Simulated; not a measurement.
# Co2Ge: a test of stability by relaxation and further scans, part 2 of 2

This session takes Co2Ge and sets out to disturb the structure and relax it again and break the symmetry and see whether a relaxation comes back.

DFT PBEsol, scalar-relativistic, plane waves, PAW. The steps go on from the part before.

## Step 7: Relaxation of the disturbed structure

The input, input.yaml:

```yaml
crystal:
  lattice:
    - [4.008524857, -0.0182728854, 0.0083598419]
    - [-2.0200872115, 3.412089499, -0.0148766006]
    - [0.0104439533, -0.0154306851, 4.992654651]
  atoms:
    - { symbol: Co, position: [0.6735083088, 0.3367485607, 0.249490716] }
    - { symbol: Co, position: [-0.0048637549, -0.0073668142, 0.5015454727] }
    - { symbol: Co, position: [-0.0046747339, -0.0053058257, -0.0026388964] }
    - { symbol: Co, position: [0.334221903, 0.670029949, 0.754026831] }
    - { symbol: Ge, position: [0.3264296319, 0.6638025052, 0.2516116269] }
    - { symbol: Ge, position: [0.6753786452, 0.3420916249, 0.7459642497] }
basis:
  ecutwfc: 420
kpoints:
  mp_grid: { grid: [12, 12, 8] }
hamiltonian:
  xc: pbesol
scf:
  occupations: { method: gaussian, width: 0.15 }
output:
  forces: true
  stress: true
  eigenvalues: true
relax:
  adjacent_minimum: "off"
  f_tol: 0.01
  max_steps: 80
  cell: { stress_tol: 0.1 }
```

Started as:

```bash
dft run input.yaml --threads 2 --pin off --max-ram 5120MiB --backend cpu --events-out ev --progress --plain --runs-dir out
```

Output:

```text
Warning: RAYON_NUM_THREADS=2 ignored (pool sized by the plan → 2); use --threads N
Engine: dft, x86_64-unknown-linux-gnu
Pseudopotentials: kind: paw
Pseudopotential: Co, paw, valence charge 17, recommended cutoff 420 eV (normal), Co.paw
Pseudopotential: Ge, paw, valence charge 14, recommended cutoff 420 eV (normal), Ge.paw
Functional definition: PBEsol
  exchange = pbesol_x
  correlation = pbesol_c
Crystal: 6 atoms, lattice volume = 68.102 Å³
Basis set: ecut = 420 eV, 1353 PW (Γ), exchange–correlation on 54×54×72 points (8 copies of the dense FFT grid, shifted against one another)
Bands: 58, of which v1, the nominal top of the filled ones, is band 48 counted from 1 (47 counted from 0)
Symmetry: 1 space group operations
Space group: P1 (ITA 1), of the structure as read, at distance tolerance 4.1e-5 Å
k-points: 580 of 1152 (time reversal used)
Non-local potential: Co, projectors of the file, l = 0: 3, l = 1: 2, l = 2: 3, l = 3: 1
Non-local potential: Ge, projectors of the file, l = 0: 2, l = 1: 2, l = 2: 3, l = 3: 1
PAW form: soft (Blöchl's): semilocal exchange-correlation on the pseudo side does not see the compensation charge
PAW frozen core: Co, regenerated for the run's functional, and the local potential with it (the file was generated under x = pbe(κ = 0.804, μ = 0.2195149727645171), c = pbe(β = 0.06672455060314922))
PAW frozen core: Ge, regenerated for the run's functional, and the local potential with it (the file was generated under x = pbe(κ = 0.804, μ = 0.2195149727645171), c = pbe(β = 0.06672455060314922))
PAW one-centre angular grid: Co, 590 points (default); XC on 64 Gauss nodes
PAW one-centre angular grid: Ge, 590 points (default); XC on 64 Gauss nodes
Initial density: superposition of atomic densities (neutral atoms: chi_scale 0, normalization atom), corrected by the library's trained network
Initial wavefunctions: pseudopotential atomic-orbital guess
Functional: x = pbesol(κ = 0.804, μ = 0.12345679012345678), c = pbesol(β = 0.046)
SCF iter   1: F=—  HF=-28879.903586 eV  |F-HF|=—  |Δ(HF+E_count)|=         —  Δρ=2.45e-2  dr2=2.24e-1  ethr=1.77e-3  ⟨swp⟩=5.5  Hψ=104178  notcnv=0  defer=80
preconditioner: auto → Kerker (q_TF=auto, 2.889 Å⁻¹)  [metal: Δε(μ)=0.001 eV  Ē_g=13.520 eV  σ=0.150 eV  W_gap=0.00  n_scr=22 (ndim 8)  ℏωp=36.0 eV  f_vac=0.000  D(μ)=6.05/eV (n_scr^D=72)]
SCF iter   2: F=—  HF=-28879.871548 eV  |F-HF|=—  |Δ(HF+E_count)|=   3.20e-2  Δρ=7.23e-3  dr2=2.33e-2  ethr=2.34e-4  ⟨swp⟩=2.8  Hψ=52128  notcnv=0  defer=1099
SCF iter   3: F=—  HF=-28879.868700 eV  |F-HF|=—  |Δ(HF+E_count)|=   2.85e-3  Δρ=1.89e-3  dr2=2.10e-3  ethr=2.43e-5  ⟨swp⟩=1.4  Hψ=33564  notcnv=0  defer=1099
SCF iter   4: F=—  HF=-28879.868385 eV  |F-HF|=—  |Δ(HF+E_count)|=   3.15e-4  Δρ=4.48e-4  dr2=1.38e-4  ethr=2.19e-6  ⟨swp⟩=2.2  Hψ=48481  notcnv=0  defer=1099
SCF iter   5: F=—  HF=-28879.868377 eV  |F-HF|=—  |Δ(HF+E_count)|=   7.61e-6  Δρ=2.68e-4  dr2=2.68e-5  ethr=1.44e-7  ⟨swp⟩=2.0  Hψ=48844  notcnv=0  defer=1099
SCF iter   6: F=—  HF=-28879.868360 eV  |F-HF|=—  |Δ(HF+E_count)|=   1.77e-5  Δρ=1.01e-4  dr2=5.22e-6  ethr=2.79e-8  ⟨swp⟩=2.8  Hψ=53774  notcnv=0  defer=1099
SCF iter   7: F=—  HF=-28879.868359 eV  |F-HF|=—  |Δ(HF+E_count)|=   3.34e-7  Δρ=3.28e-5  dr2=9.05e-7  ethr=5.44e-9  ⟨swp⟩=2.0  Hψ=46692  notcnv=0  defer=1099
SCF iter   8: F=-28879.868359 eV  HF=-28879.868359 eV  |F-HF|=7.75e-8  |Δ(HF+E_count)|=   2.12e-7  Δρ=1.15e-5  dr2=8.93e-8  ethr=1.04e-10  ⟨swp⟩=7.1  Hψ=149872  notcnv=0
SCF 1 converged in 8 iterations: F = -28879.868359 eV  dr2 = 8.93e-8
relax step   1: F+E_penalty+E_count = -28879.86835904 eV  Δ(F+E_penalty+E_count) = +0.000e0 eV  max|allowed force component| = 5.851e-1 eV/Å  Δτ_max = 0.0000 Å  P = -4.536 GPa  Ω = 68.102 Å³  (8 SCF iters, dr2 threshold 1.00e-7 eV, accepted)
Crystal: 6 atoms, lattice volume = 67.074 Å³
Basis set: ecut = 420 eV, 1335 PW (Γ), exchange–correlation on 54×54×72 points (8 copies of the dense FFT grid, shifted against one another)
Initial density: handed on by an earlier stage of this run
Initial wavefunctions: those handed on with the density
iter 1 solved again at ethr=6.49e-6 eV; its pass at ethr=3.10e-3 eV (dr2=6.23e-3 eV) is discarded
SCF iter   1: F=—  HF=-28879.915536 eV  |F-HF|=—  |Δ(HF+E_count)|=         —  Δρ=3.40e-3  dr2=6.37e-3  ethr=6.49e-6  ⟨swp⟩=1.1  Hψ=134133  notcnv=0
preconditioner: auto → Kerker (q_TF=auto, 2.896 Å⁻¹)  [metal: Δε(μ)=0.001 eV  Ē_g=13.610 eV  σ=0.150 eV  W_gap=0.00  n_scr=22 (ndim 8)  ℏωp=36.3 eV  f_vac=0.000  D(μ)=6.12/eV (n_scr^D=78)]
SCF iter   2: F=—  HF=-28879.914567 eV  |F-HF|=—  |Δ(HF+E_count)|=   9.69e-4  Δρ=1.70e-3  dr2=2.25e-3  ethr=6.49e-6  ⟨swp⟩=1.0  Hψ=33640  notcnv=0
SCF iter   3: F=—  HF=-28879.913938 eV  |F-HF|=—  |Δ(HF+E_count)|=   6.28e-4  Δρ=3.87e-4  dr2=1.78e-4  ethr=2.35e-6  ⟨swp⟩=2.0  Hψ=41857  notcnv=0
SCF iter   4: F=—  HF=-28879.913838 eV  |F-HF|=—  |Δ(HF+E_count)|=   9.98e-5  Δρ=2.09e-4  dr2=2.47e-5  ethr=1.86e-7  ⟨swp⟩=2.0  Hψ=52330  notcnv=0
SCF iter   5: F=—  HF=-28879.913833 eV  |F-HF|=—  |Δ(HF+E_count)|=   5.07e-6  Δρ=5.62e-5  dr2=2.38e-6  ethr=2.57e-8  ⟨swp⟩=2.0  Hψ=48799  notcnv=0
SCF iter   6: F=-28879.913832 eV  HF=-28879.913833 eV  |F-HF|=5.86e-7  |Δ(HF+E_count)|=   3.32e-7  Δρ=3.39e-5  dr2=5.60e-7  ethr=6.25e-10  ⟨swp⟩=5.4  Hψ=132795  notcnv=0
SCF 2 converged in 6 iterations: F = -28879.913832 eV  dr2 = 5.60e-7
relax step   2: F+E_penalty+E_count = -28879.91383232 eV  Δ(F+E_penalty+E_count) = -4.547e-2 eV  max|allowed force component| = 3.136e-1 eV/Å  Δτ_max = 0.0131 Å  P = -1.522 GPa  Ω = 67.074 Å³  energy of the carried Pulay correction = +8.375e-4 eV  (6 SCF iters, dr2 threshold 6.00e-7 eV, accepted)
Crystal: 6 atoms, lattice volume = 66.584 Å³
Basis set: ecut = 420 eV, 1313 PW (Γ), exchange–correlation on 54×54×72 points (8 copies of the dense FFT grid, shifted against one another)
iter 1 solved again at ethr=1.51e-5 eV; its pass at ethr=3.10e-3 eV (dr2=1.45e-2 eV) is discarded
SCF iter   1: F=—  HF=-28879.933668 eV  |F-HF|=—  |Δ(HF+E_count)|=         —  Δρ=4.96e-3  dr2=1.45e-2  ethr=1.51e-5  ⟨swp⟩=1.1  Hψ=135705  notcnv=0
preconditioner: auto → Kerker (q_TF=auto, 2.900 Å⁻¹)  [metal: Δε(μ)=0.000 eV  Ē_g=13.662 eV  σ=0.150 eV  W_gap=0.00  n_scr=22 (ndim 8)  ℏωp=36.4 eV  f_vac=0.000  D(μ)=6.06/eV (n_scr^D=72)]
SCF iter   2: F=—  HF=-28879.931521 eV  |F-HF|=—  |Δ(HF+E_count)|=   2.15e-3  Δρ=2.76e-3  dr2=6.10e-3  ethr=1.51e-5  ⟨swp⟩=1.0  Hψ=33640  notcnv=0
SCF iter   3: F=—  HF=-28879.929778 eV  |F-HF|=—  |Δ(HF+E_count)|=   1.74e-3  Δρ=4.63e-4  dr2=2.40e-4  ethr=6.36e-6  ⟨swp⟩=2.0  Hψ=43783  notcnv=0
SCF iter   4: F=—  HF=-28879.929669 eV  |F-HF|=—  |Δ(HF+E_count)|=   1.09e-4  Δρ=2.23e-4  dr2=2.18e-5  ethr=2.50e-7  ⟨swp⟩=2.0  Hψ=46426  notcnv=0
SCF iter   5: F=—  HF=-28879.929665 eV  |F-HF|=—  |Δ(HF+E_count)|=   3.53e-6  Δρ=6.99e-5  dr2=2.30e-6  ethr=2.27e-8  ⟨swp⟩=2.0  Hψ=50864  notcnv=0
SCF iter   6: F=-28879.929664 eV  HF=-28879.929665 eV  |F-HF|=6.24e-7  |Δ(HF+E_count)|=   6.20e-7  Δρ=2.94e-5  dr2=5.51e-7  ethr=6.25e-10  ⟨swp⟩=5.7  Hψ=139529  notcnv=0
SCF 3 converged in 6 iterations: F = -28879.929664 eV  dr2 = 5.51e-7
relax step   3: F+E_penalty+E_count = -28879.92966411 eV  Δ(F+E_penalty+E_count) = -1.583e-2 eV  max|allowed force component| = 1.048e-2 eV/Å  Δτ_max = 0.0280 Å  P = -0.054 GPa  Ω = 66.584 Å³  energy of the carried Pulay correction = +1.242e-3 eV  (6 SCF iters, dr2 threshold 6.00e-7 eV, accepted)
Crystal: 6 atoms, lattice volume = 66.572 Å³
iter 1 solved again at ethr=5.86e-7 eV; its pass at ethr=3.10e-3 eV (dr2=5.63e-4 eV) is discarded
SCF iter   1: F=—  HF=-28879.929955 eV  |F-HF|=—  |Δ(HF+E_count)|=         —  Δρ=9.63e-4  dr2=5.47e-4  ethr=5.86e-7  ⟨swp⟩=2.0  Hψ=133336  notcnv=0
preconditioner: auto → Kerker (q_TF=auto, 2.900 Å⁻¹)  [metal: Δε(μ)=0.000 eV  Ē_g=13.666 eV  σ=0.150 eV  W_gap=0.00  n_scr=22 (ndim 8)  ℏωp=36.4 eV  f_vac=0.000  D(μ)=6.07/eV (n_scr^D=72)]
SCF iter   2: F=—  HF=-28879.929925 eV  |F-HF|=—  |Δ(HF+E_count)|=   2.96e-5  Δρ=5.04e-4  dr2=1.85e-4  ethr=5.70e-7  ⟨swp⟩=1.0  Hψ=33640  notcnv=0
SCF iter   3: F=—  HF=-28879.929904 eV  |F-HF|=—  |Δ(HF+E_count)|=   2.06e-5  Δρ=8.44e-5  dr2=8.63e-6  ethr=1.93e-7  ⟨swp⟩=1.0  Hψ=33641  notcnv=0
SCF iter   4: F=—  HF=-28879.929852 eV  |F-HF|=—  |Δ(HF+E_count)|=   5.28e-5  Δρ=3.74e-5  dr2=9.32e-7  ethr=8.99e-9  ⟨swp⟩=2.0  Hψ=39733  notcnv=0
SCF iter   5: F=—  HF=-28879.929851 eV  |F-HF|=—  |Δ(HF+E_count)|=   2.38e-7  Δρ=1.57e-5  dr2=1.30e-7  ethr=9.71e-10  ⟨swp⟩=2.0  Hψ=50849  notcnv=0
SCF iter   6: F=-28879.929851 eV  HF=-28879.929851 eV  |F-HF|=1.50e-8  |Δ(HF+E_count)|=   6.65e-8  Δρ=7.27e-6  dr2=2.75e-8  ethr=1.36e-10  ⟨swp⟩=4.1  Hψ=116536  notcnv=0
SCF 4 converged in 6 iterations: F = -28879.929851 eV  dr2 = 2.75e-8
relax step   4: F+E_penalty+E_count = -28879.92985125 eV  Δ(F+E_penalty+E_count) = -1.871e-4 eV  max|allowed force component| = 4.500e-4 eV/Å  Δτ_max = 0.0047 Å  P = -0.001 GPa  Ω = 66.572 Å³  energy of the carried Pulay correction = +1.252e-3 eV  (6 SCF iters, dr2 threshold 1.35e-7 eV, accepted)
Initial wavefunctions: pseudopotential atomic-orbital guess (no wavefunctions were taken with the density)
iter 1 solved again at ethr=1.46e-7 eV; its pass at ethr=3.10e-3 eV (dr2=1.41e-4 eV) is discarded
SCF iter   1: F=—  HF=-28879.928865 eV  |F-HF|=—  |Δ(HF+E_count)|=         —  Δρ=1.24e-4  dr2=1.54e-6  ethr=1.46e-7  ⟨swp⟩=3.1  Hψ=185481  notcnv=0
preconditioner: auto → Kerker (q_TF=auto, 2.900 Å⁻¹)  [metal: Δε(μ)=0.001 eV  Ē_g=13.666 eV  σ=0.150 eV  W_gap=0.00  n_scr=22 (ndim 8)  ℏωp=36.4 eV  f_vac=0.000  D(μ)=6.07/eV (n_scr^D=72)]
SCF iter   2: F=—  HF=-28879.928821 eV  |F-HF|=—  |Δ(HF+E_count)|=   4.31e-5  Δρ=7.61e-5  dr2=9.08e-7  ethr=1.61e-9  ⟨swp⟩=2.0  Hψ=59801  notcnv=0
SCF iter   3: F=—  HF=-28879.928821 eV  |F-HF|=—  |Δ(HF+E_count)|=   2.40e-7  Δρ=9.20e-6  dr2=1.61e-8  ethr=9.46e-10  ⟨swp⟩=2.0  Hψ=36050  notcnv=0
SCF iter   4: F=—  HF=-28879.928821 eV  |F-HF|=—  |Δ(HF+E_count)|=   1.48e-8  Δρ=3.30e-6  dr2=4.28e-9  ethr=1.68e-11  ⟨swp⟩=2.0  Hψ=57423  notcnv=0
SCF iter   5: F=—  HF=-28879.928821 eV  |F-HF|=—  |Δ(HF+E_count)|=   4.47e-9  Δρ=1.10e-6  dr2=5.99e-10  ethr=4.46e-12  ⟨swp⟩=2.0  Hψ=61704  notcnv=0
SCF iter   6: F=-28879.928821 eV  HF=-28879.928821 eV  |F-HF|=2.11e-10  |Δ(HF+E_count)|=  1.46e-11  Δρ=5.98e-7  dr2=2.12e-10  ethr=1.00e-12  ⟨swp⟩=4.0  Hψ=115426  notcnv=0
SCF 5 converged in 6 iterations: F = -28879.928821 eV  dr2 = 2.12e-10
relax step   5: F+E_penalty+E_count = -28879.92882116 eV  Δ(F+E_penalty+E_count) = +1.030e-3 eV  max|allowed force component| = 4.202e-4 eV/Å  Δτ_max = 0.0000 Å  P = -0.017 GPa  Ω = 66.572 Å³  stress off target by 3.67e-2 GPa  SCF on the basis re-selected at this cell (its energy is not comparable with the rows above)  (6 SCF iters)
basis re-selected at this cell: Δ(F+E_penalty+E_count) = +1.030e-3 eV, ΔP = -0.017 GPa vs the last step (what re-selecting the basis moved, of the pressure what is left beyond the Pulay correction that the steps carried, after the strain that the cell walked since its last selection, with what the two solves' SCF thresholds leave and, on support functions, any second-order correction that the steps lacked; it is no measure of the basis error at this ecutwfc). This SCF's stress stands 3.67e-2 GPa from its target on what of the cell is left free (relax.cell.stress_tol is 1.00e-1 GPa) and its largest allowed force component is 4.20e-4 eV/Å (relax.f_tol is 1.00e-2 eV/Å): within both
SCF converged after 6 iterations
Free energy (F): -28879.928821 eV
Harris-Foulkes:  -28879.928821 eV  (|F-HF|=2.11e-10)
Internal energy: -28879.860509 eV  (E = F + TS)
E sigma→0 (E₀):  -28879.894665 eV
Entropy (-TS):   -0.068312 eV (-11.385 meV/atom)
Fermi energy:    18.742627 eV
--- Per-component energies (eV) ---
  E_band       = -960.287975
  E_kinetic    = 2056.352450
  E_local      = -15002.242204  (includes V_loc(G=0)·N_el)
  E_nonlocal   = 2684.534637
  E_hartree    = 6429.356764
  E_xc         = -786.164198
  E_vxc        = -954.671252  (∫ρ·V_xc dr)
  E_paw        = -9904.216815  (= ΣΔE_a)
  E_vpaw       = -2602.977883  (= ΣTr[D̂ρ^β])
  E_aug_tail   = 0.000814  (compensation charges beyond the density's cutoff)
  E_ewald      = -14360.071507
  E_core_change = 2.589549  (= ΣΔE_core)
  E_smearing   = -0.068312  (= −TS)
  E_closure    = -0.000000  (closes the sum)
  Σ components = -28879.928821   (vs F -28879.928821, Δ=0.00e0)
--- Forces (eV/Å), atoms counted from 1 ---
  atom   1  Co    -0.00031430     0.00010907     0.00035634
  atom   2  Co     0.00008394    -0.00034444     0.00009674
  atom   3  Co     0.00001479     0.00016920    -0.00028060
  atom   4  Co     0.00015147    -0.00013690    -0.00023705
  atom   5  Ge    -0.00008624     0.00042016    -0.00030669
  atom   6  Ge     0.00015041    -0.00021723     0.00037122
  max |Σ_I F_I| component: 1.35e-7 eV/Å
--- Stress (GPa, compression-positive) ---
       -0.034339       0.008372       0.002622
        0.008372       0.004817      -0.002717
        0.002622      -0.002717      -0.022612
  P = ⅓ Tr σ = -0.0174 GPa (-0.174 kbar)
--- Band table (eV; the first three rows and the last of 580) ---
  k-point 0: bands = ["-75.5708", "-75.5513", "-75.5364", "-75.5335", "-39.2230", "-39.0646", "-39.0546", "-39.0430", "-39.0429", "-39.0143", "-39.0142", "-39.0074", "-38.9161", "-38.9157", "-38.9041", "-38.9038", "-5.6958", "-5.6866", "-5.6640", "-5.6639", "-5.6266", "-5.6265", "-5.6256", "-5.6255", "-5.6238", "-5.6238", "5.8463", "10.0619", "12.6380", "14.0567", "14.0580", "15.4200", "15.4209", "15.4636", "15.7453", "15.7454", "16.0928", "16.0951", "17.5725", "17.5742", "17.7598", "18.2715", "18.2726", "18.3581", "18.3597", "18.5773", "19.0555", "19.0558", "19.7814", "21.7309", "22.2924", "22.4929", "22.4965", "22.5641", "22.5661", "23.9559", "23.9691", "24.0992"]
  k-point 1: bands = ["-75.5700", "-75.5520", "-75.5364", "-75.5337", "-39.2158", "-39.0670", "-39.0541", "-39.0420", "-39.0419", "-39.0155", "-39.0154", "-39.0129", "-38.9155", "-38.9152", "-38.9045", "-38.9041", "-5.6946", "-5.6861", "-5.6631", "-5.6630", "-5.6310", "-5.6310", "-5.6249", "-5.6249", "-5.6208", "-5.6207", "5.9429", "9.6948", "12.9539", "14.0799", "14.0811", "15.2366", "15.2369", "15.4966", "15.8894", "15.8897", "16.0991", "16.1012", "17.6349", "17.6367", "17.6699", "18.2702", "18.2713", "18.3580", "18.3595", "18.5437", "19.0071", "19.0071", "19.9510", "21.7639", "21.9818", "22.5198", "22.5235", "22.6647", "22.6669", "23.8541", "23.8668", "24.4854"]
  k-point 2: bands = ["-75.5679", "-75.5540", "-75.5361", "-75.5341", "-39.1952", "-39.0764", "-39.0526", "-39.0391", "-39.0390", "-39.0259", "-39.0188", "-39.0187", "-38.9140", "-38.9137", "-38.9056", "-38.9053", "-5.6916", "-5.6851", "-5.6604", "-5.6603", "-5.6375", "-5.6374", "-5.6232", "-5.6231", "-5.6184", "-5.6184", "6.2299", "8.9258", "13.5957", "14.1508", "14.1519", "14.9508", "14.9509", "15.5320", "16.0592", "16.0597", "16.1194", "16.1208", "17.4724", "17.8061", "17.8078", "18.2691", "18.2702", "18.3498", "18.3579", "18.3591", "18.8674", "18.8681", "20.4336", "21.5171", "21.9814", "22.6022", "22.6063", "22.9502", "22.9529", "23.6237", "23.6356", "25.1077"]
  k-point 579: bands = ["-75.5535", "-75.5534", "-75.5426", "-75.5422", "-39.1380", "-39.1376", "-39.0633", "-39.0632", "-39.0355", "-39.0355", "-39.0034", "-39.0033", "-38.9113", "-38.9108", "-38.9038", "-38.9033", "-5.6821", "-5.6821", "-5.6470", "-5.6470", "-5.6444", "-5.6443", "-5.6331", "-5.6330", "-5.6204", "-5.6204", "9.0621", "9.0622", "11.8297", "11.8303", "14.9979", "14.9981", "15.2333", "15.2342", "16.2910", "16.2912", "16.4135", "16.4136", "17.0256", "17.0261", "17.3739", "17.3750", "17.9327", "17.9332", "17.9886", "17.9890", "18.3655", "18.3662", "18.7550", "18.7559", "20.5901", "20.5905", "22.3293", "22.3306", "25.9315", "25.9324", "26.2581", "26.2584"]
--- Relaxed structure (4 steps of the walk, 4 accepted, 1 SCFs on fresh bases) ---
  F+E_penalty+E_count = -28879.92882116 eV   max|allowed force component| = 4.202e-4 eV/Å   (the final SCF, on the basis selected at the relaxed cell)
  cell:  # Å, volume = 66.5716 Å³
    - [3.948864675355961, -0.0004511950801271432, -0.00011681950626132864]
    - [-1.974823012860342, 3.4183437121192255, 0.0001587813802874545]
    - [-0.0001404839010176219, 0.00014919552208267697, 4.93207180117712]
  atoms:
    - { symbol: Co, position: [0.6666607539487519, 0.33320048164793564, 0.24995257966866602] }
    - { symbol: Co, position: [4.274917739808278e-6, 1.3650927440883863e-5, 0.5000003216859622] }
    - { symbol: Co, position: [-4.093946540434911e-6, -8.208548410908636e-6, 5.46918549353663e-6] }
    - { symbol: Co, position: [0.33334114445835406, 0.666798369181093, 0.7500449586955359] }
    - { symbol: Ge, position: [0.3333140879199448, 0.6664401537946101, 0.2500443980012694] }
    - { symbol: Ge, position: [0.6666838328017497, 0.33355555289733074, 0.7499522726630726] }
```

It took 8.6 min on 2 threads of Intel Xeon Platinum 8259CL at 2.50GHz (Skylake/Cascade Lake), shared host; peak memory 1.8 GiB.

Relaxation path:

```
step  E - E(step 1) (eV/cell)  largest force component (eV/Å)  pressure (GPa)  volume (Å³)
   1                   0.0000                          0.5851           -4.54        68.10
   2                  -0.0455                          0.3136           -1.52        67.07
   3                  -0.0613                          0.0105           -0.05        66.58
   4                  -0.0615                          0.0004            0.00        66.57
   5                  -0.0605                          0.0004           -0.02        66.57
```

Step 1 is the start. Step 5 repeats the geometry before it on a plane-wave basis chosen anew for that cell, so its energy need not be comparable with the rows above.

|  | before | after | change |
| --- | --- | --- | --- |
| a (Å) | 4.009 | 3.949 | -1.5 % |
| b (Å) | 3.965 | 3.948 | -0.4 % |
| c (Å) | 4.993 | 4.932 | -1.2 % |
| α (°) | 90.43 | 90.00 | -0.5 % |
| β (°) | 89.76 | 90.00 | +0.3 % |
| γ (°) | 120.89 | 120.02 | -0.7 % |
| volume (Å³/atom) | 11.35 | 11.10 | -2.2 % |
| shortest distance (Å) | 2.247 | 2.279 | +1.4 % |
| space group (0.01 Å) | P1 | P6_3/mmc | changed |

## Step 8: What came out

This closing draws on all 2 parts. Changes of volume or cell count from the first structure of part 1.

| quantity | value |
| --- | --- |
| cost of the disturbance (symmetry broken, then relaxed, step 5) | 10.1 meV/atom |
| end of the relaxation, from the reference (symmetry broken, then relaxed, step 5) | -0.0 meV/atom |
| final space group (symmetry broken, then relaxed, step 5) | P6_3/mmc (tolerance 0.05 Å; reference P6_3/mmc) |
| volume change (symmetry broken, then relaxed, step 5) | +0.03 % |

Symmetry broken, then relaxed, step 5: the relaxation returns to the undisturbed structure, within 1.5 meV/atom: a sign of a true local minimum against this disturbance. Spin polarisation is off in the runs that give these values; a magnetic solution could lie lower.
